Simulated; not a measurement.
## Molecular dynamics of Li$_{5}$Sb$_{2}$S$_{8}$, charge -1

Input:

```yaml
crystal:
  lattice:
    - [8.039884, 0.0, 0.0]
    - [0.0, 6.917951, 0.0]
    - [0.0, 0.0, 6.477701]
  atoms:
    - { symbol: Li, position: [0.0, 0.1561958, 0.5034722] }
    - { symbol: Li, position: [0.2450518, 0.3251043, 0.9964856] }
    - { symbol: Li, position: [0.2549482, 0.6748957, 0.4964856] }
    - { symbol: Li, position: [0.5, 0.8438042, 0.0034722] }
    - { symbol: Li, position: [0.7549482, 0.3251043, 0.9964856] }
    - { symbol: Sb, position: [0.0, 0.8263661, 0.9953327] }
    - { symbol: Sb, position: [0.5, 0.1736339, 0.4953327] }
    - { symbol: S, position: [0.0, 0.1484453, 0.1191611] }
    - { symbol: S, position: [0.0, 0.8201686, 0.6289657] }
    - { symbol: S, position: [0.2414028, 0.6649925, 0.1155985] }
    - { symbol: S, position: [0.2585972, 0.3350075, 0.6155985] }
    - { symbol: S, position: [0.5, 0.1798314, 0.1289657] }
    - { symbol: S, position: [0.5, 0.8515547, 0.6191611] }
    - { symbol: S, position: [0.7414028, 0.3350075, 0.6155985] }
    - { symbol: S, position: [0.7585972, 0.6649925, 0.1155985] }
total_charge: -1
basis:
  ecutwfc: 420.0
kpoints:
  mp_grid: { grid: [1, 1, 2] }
hamiltonian:
  xc: pbe
scf:
  occupations: { method: fermi_dirac, width: 0.05 }
  lower_state_search: "off"
md:
  timestep: 1
  n_steps: 400
  ensemble: nvt_nose_hoover
  temperature: 500.0
  initial_velocities: maxwell_boltzmann
  seed: 244178
  nose_hoover: { tau: 100.0, chain_length: 3 }
```

Command:

```bash
$ dft run input.yaml --threads 1 --pin off --max-ram 3072MiB --backend cpu --events-out ev --progress --plain --runs-dir out
```

It starts from an unrelaxed structure (largest force component 0.69 eV/Å).

Output, in part (step lines):

```
md step     0: t =     0.00 fs  T =   500.0 K  F+E_penalty+E_count = -21215.54844122 eV  E_kin = 0.904820 eV  conserved = -21214.64362123 eV  (9 SCF iters)
md step     1: t =     1.00 fs  T =   500.4 K  F+E_penalty+E_count = -21215.54910405 eV  E_kin = 0.905475 eV  conserved = -21214.64362882 eV  (6 SCF iters)
md step     2: t =     2.00 fs  T =   499.0 K  F+E_penalty+E_count = -21215.54666801 eV  E_kin = 0.903035 eV  conserved = -21214.64363342 eV  (6 SCF iters)
md step     3: t =     3.00 fs  T =   495.9 K  F+E_penalty+E_count = -21215.54107346 eV  E_kin = 0.897438 eV  conserved = -21214.64363560 eV  (7 SCF iters)
md step     4: t =     4.00 fs  T =   491.1 K  F+E_penalty+E_count = -21215.53230460 eV  E_kin = 0.888672 eV  conserved = -21214.64363504 eV  (7 SCF iters)
md step     5: t =     5.00 fs  T =   484.5 K  F+E_penalty+E_count = -21215.52039407 eV  E_kin = 0.876771 eV  conserved = -21214.64363011 eV  (2 SCF iters)
md step     6: t =     6.00 fs  T =   476.2 K  F+E_penalty+E_count = -21215.50542746 eV  E_kin = 0.861824 eV  conserved = -21214.64362166 eV  (3 SCF iters)
md step     7: t =     7.00 fs  T =   466.4 K  F+E_penalty+E_count = -21215.48754712 eV  E_kin = 0.843973 eV  conserved = -21214.64361080 eV  (2 SCF iters)
[... lines left out ...]
md step   399: t =   399.00 fs  T =   563.2 K  F+E_penalty+E_count = -21214.60098349 eV  E_kin = 1.019116 eV  conserved = -21214.64300941 eV  (3 SCF iters)
md step   400: t =   400.00 fs  T =   555.1 K  F+E_penalty+E_count = -21214.58581922 eV  E_kin = 1.004470 eV  conserved = -21214.64297689 eV  (7 SCF iters)
```

The steps, from the saved trajectory:

```
time (fs)  T (K)  potential energy less start (eV)  conserved less start (meV/atom)
      0.0    500                             0.000                             0.00
     13.0    382                             0.214                             0.01
     26.0    245                             0.467                             0.02
     39.0    274                             0.426                             0.01
     52.0    257                             0.477                             0.01
     65.0    173                             0.654                             0.02
     78.0    213                             0.608                             0.02
     91.0    344                             0.422                             0.01
    104.0    401                             0.385                             0.02
    117.0    391                             0.465                             0.02
    130.0    360                             0.568                             0.02
    143.0    321                             0.674                             0.02
    156.0    251                             0.828                             0.02
    169.0    208                             0.929                             0.03
    182.0    315                             0.761                             0.02
    195.0    422                             0.610                             0.02
    208.0    373                             0.742                             0.03
    221.0    344                             0.831                             0.03
    234.0    392                             0.785                             0.03
    247.0    446                             0.734                             0.03
    260.0    489                             0.708                             0.03
    273.0    528                             0.688                             0.03
    286.0    569                             0.664                             0.03
    299.0    593                             0.664                             0.02
    312.0    501                             0.864                             0.04
    325.0    484                             0.924                             0.02
    338.0    382                             1.135                             0.04
    351.0    425                             1.085                             0.03
    364.0    650                             0.718                             0.03
    377.0    754                             0.573                             0.02
    390.0    643                             0.797                             0.03
```

All steps were run. The conserved energy stayed within 0.044 meV per atom of its start (net change 0.043 meV per atom), so the integration is sound. A run of 0.4 ps of so small a system gives no equilibrium averages. Limits of this set-up: coarse k mesh, charged cell in a uniform background, uncorrected.

Mean squared displacements from the first frame to the last, about the centre of mass: Li 0.13 Å², Sb 0.06 Å², S 0.05 Å².

Last frame:

```xyz
15
Lattice="8.0399 0.0000 0.0000 0.0000 6.9180 0.0000 0.0000 0.0000 6.4777" Properties=species:S:1:pos:R:3
Li -0.294 1.221 3.792
Li 1.866 2.440 6.458
Li 1.986 4.653 3.509
Li 4.199 5.611 0.105
Li 5.986 2.461 6.450
Sb 0.051 5.697 6.206
Sb 3.975 1.085 3.400
S 0.145 1.089 0.553
S 0.112 5.753 3.881
S 1.814 4.575 0.897
S 2.150 2.346 3.946
S 3.954 1.472 1.010
S 3.928 5.764 4.015
S 5.815 2.329 4.150
S 6.260 4.794 0.708
```

Time of the run: 11 min on 1 thread of Arm Neoverse V1, with other jobs on the host, peak memory 0.56 GiB.
